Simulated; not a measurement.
# InSb: a line through a two-coordinate scan, part 2 of 2

One line of a two-coordinate grid on InSb (Pmm2, No. 25; 2 atoms in the cell): volume per atom at fixed shape is varied, at shift of Sb2 along [0 0 1] = −0.10 Å.

DFT PBEsol, scalar-relativistic, plane waves, PAW.

## 9. Changed: dispersion d3bj, ecutwfc left out

Input file input.yaml:

```yaml
crystal:
  lattice:
    - [3.0700731893, 0.0, 0.0]
    - [0.0, 5.6850497957, 0.0]
    - [0.0, 0.0, 3.2511495325]
  atoms:
    - { symbol: In, position: [0.0, 0.0, 0.8748044108] }
    - { symbol: Sb, position: [0.0, 0.5, 0.343899816] }
kpoints:
  mp_grid: { grid: [14, 8, 14] }
hamiltonian:
  xc: pbesol
  pseudopotentials: { kind: paw, paw: { folder: soft_1 } }
  dispersion: d3bj
scf:
  occupations: { method: gaussian, width: 0.15 }
output:
  forces: true
  eigenvalues: true
  stress: true
```

Command:

```console
> dft run input.yaml --threads 2 --pin off --max-ram 4096MiB --backend cpu --events-out ev --progress --plain --runs-dir out
```

The program printed (excerpt; [...] marks lines left out):

```text
Warning: <dir> the record states the generating functional pbe (its physics header spells it `PBE`), which answers neither for hamiltonian.xc's functional nor for the pbesol family's — results may be inconsistent (PPs are generated against a specific XC)
[...]
Warning: RAYON_NUM_THREADS=2 ignored (pool sized by the plan → 2); use --threads N
[...]
Pseudopotentials: kind: paw
Pseudopotential: In, paw, valence charge 13, recommended cutoff 420 eV (normal), <dir>
Pseudopotential: Sb, paw, valence charge 15, recommended cutoff 420 eV (normal), <dir>
Functional definition: PBEsol
[...]
Crystal: 2 atoms, lattice volume = 56.744 Å³
Basis set: ecut = 420 eV, 1119 PW (Γ), exchange–correlation on 48×80×48 points (8 copies of the dense FFT grid, shifted against one another)
Bands: 18, of which v1, the nominal top of the filled ones, is band 14 counted from 1 (13 counted from 0)
Symmetry: 4 space group operations
Space group: Pmm2 (ITA 25), of the structure as read, at distance tolerance 3.8e-5 Å
k-points: 320 of 1568 (time reversal used)
[...]
SCF iter   1: F=—  HF=-11934.570124 eV  |F-HF|=—  |Δ(HF+E_count)|=         —  Δρ=2.11e-2  dr2=9.87e-1  ethr=3.10e-3  ⟨swp⟩=5.8  Hψ=28989  notcnv=0
[...]
SCF iter   8: F=-11934.324276 eV  HF=-11934.324276 eV  |F-HF|=5.90e-9  |Δ(HF+E_count)|=   5.54e-9  Δρ=4.52e-6  dr2=2.00e-8  ethr=3.57e-10  ⟨swp⟩=7.5  Hψ=27763  notcnv=0
[...]
SCF converged after 8 iterations
Free energy (F): -11934.324276 eV
[...]
E sigma→0 (E₀):  -11934.316687 eV
Entropy (-TS):   -0.015179 eV (-7.589 meV/atom)
Fermi energy:    9.828084 eV
[...]
--- Forces (eV/Å), atoms counted from 1 ---
  atom   1  In     0.00000000     0.00000000    -0.01572682
  atom   2  Sb     0.00000000     0.00000000     0.01572648
[...]
--- Stress (GPa, compression-positive) ---
       -4.805577       0.000000       0.000000
        0.000000      -4.509749       0.000000
        0.000000       0.000000      -4.718218
  P = ⅓ Tr σ = -4.6778 GPa (-46.778 kbar)
--- Band table (eV; the first three rows and the last of 320) ---
  k-point 0: bands = ["-19.2410", "-19.1365", "-19.0969", "-19.0851", "-19.0725", "-4.8733", "-4.6893", "-4.4537", "-4.3591", "-4.3043", "-1.7393", "3.6881", "5.3685", "12.4412", "14.1172", "16.5116", "16.6516", "17.6853"]
[...]
```

It took 27 s on 2 threads of Arm Neoverse N1, shared host; peak memory 0.58 GiB.

```tsv
run	ending	energy change	pressure (GPa)	gap (eV)	force (eV/Å)	cycles	time
step 8	converged	0	-2.3	0.00	0.02	8	27 s
variant	converged	-400.5 meV/atom (offset of the dispersion model)	-4.7	0.00	0.02	8	27 s
```

Changing the dispersion term moves the energy by -400.5 meV/atom, and the pressure goes from -2.3 to -4.7 GPa. The dispersion term adds attraction between atoms and pulls the pressure down.

## 10. Point (−0.10 Å, 29.09 Å³)

Input file input.yaml:

```yaml
crystal:
  lattice:
    - [3.0957554942, 0.0, 0.0]
    - [0.0, 5.7326073532, 0.0]
    - [0.0, 0.0, 3.2783466084]
  atoms:
    - { symbol: In, position: [0.0, 0.0, 0.8748044108] }
    - { symbol: Sb, position: [0.0, 0.5, 0.343899816] }
basis:
  ecutwfc: 420
kpoints:
  mp_grid: { grid: [14, 8, 14] }
hamiltonian:
  xc: pbesol
  pseudopotentials: { kind: paw, paw: { folder: soft_1 } }
scf:
  occupations: { method: gaussian, width: 0.15 }
output:
  forces: true
  stress: true
  eigenvalues: true
  write_density: true
  write_potential: true
  elf: true
  volumetric_format: npy
```

Command:

```console
> dft run input.yaml --threads 2 --pin off --max-ram 4096MiB --backend cpu --events-out ev --progress --plain --runs-dir out
```

The program printed (excerpt; [...] marks lines left out):

```text
[...]
SCF converged after 8 iterations
Free energy (F): -11933.497952 eV
[...]
E sigma→0 (E₀):  -11933.489953 eV
Entropy (-TS):   -0.015998 eV (-7.999 meV/atom)
Fermi energy:    9.471209 eV
[...]
--- Forces (eV/Å), atoms counted from 1 ---
  atom   1  In     0.00000000    -0.00000000    -0.01175770
  atom   2  Sb    -0.00000000     0.00000000     0.01175644
[...]
--- Stress (GPa, compression-positive) ---
       -3.472479      -0.000000       0.000000
       -0.000000      -3.068807       0.000000
        0.000000       0.000000      -3.320954
  P = ⅓ Tr σ = -3.2874 GPa (-32.874 kbar)
--- Band table (eV; the first three rows and the last of 320) ---
  k-point 0: bands = ["-19.5636", "-19.4656", "-19.4305", "-19.4214", "-19.4073", "-5.1956", "-5.0171", "-4.7994", "-4.7121", "-4.6626", "-1.9319", "3.3845", "5.1469", "12.0306", "13.6654", "16.0898", "16.1369", "17.1761"]
[...]
```

Run time: 39 s. Hardware: 2 threads of Arm Neoverse N1, shared host; peak memory 0.58 GiB.

On the map this point reads 24.2 meV/atom.

## 11. Results

This closing draws on all 2 parts.

```
volume per atom at fixed shape (Å³)  step  energy (meV/atom)  slope (meV/atom per Å³)  pressure (GPa)  largest force on an atom (eV/Å)
                              24.78     3               35.3                    −34.5             5.5                            0.049
                              25.50     4               15.4                    −21.3             3.4                            0.040
                              26.22     5                4.3                    −10.0             1.6                            0.033
                              26.94     6                0.7                     −0.4             0.1                            0.027
                              27.65     7                3.4                      7.8            −1.2                            0.021
                              28.37     8               11.5                     14.7            −2.3                            0.016
                              29.09    10               24.2                     20.5            −3.3                            0.012
```

Energies count from the relaxed crystal. Slopes come from the forces (and the stress, where the cell changes), not from differences of energies.

```tsv
run	outcome
step 9, run with dispersion d3bj, ecutwfc left out (against step 8)	-400.5 meV/atom; the pressure goes from -2.3 to -4.7 GPa
```

In words: The lowest point computed on the line is at 26.94 Å³, 0.7 meV/atom from the zero. Energies and slopes round the minimum, fitted together, put the minimum at 26.968 Å³, with a curvature of about 12 meV/atom per (Å³)². V·d²E/dV² there is about 53 GPa, a bulk modulus under this line's constraint. The well is lopsided: two grid steps out, the energy rises by 14.8 meV/atom towards smaller values and 10.8 meV/atom towards larger ones. The highest point computed, at 24.78 Å³, lies 34.7 meV/atom above the lowest. This is one cut through a surface in two coordinates; the map's lowest point lies off it. With the other coordinates free, the energies away from the reference would be the same or lower. The runs treat Sb without spin-orbit coupling.
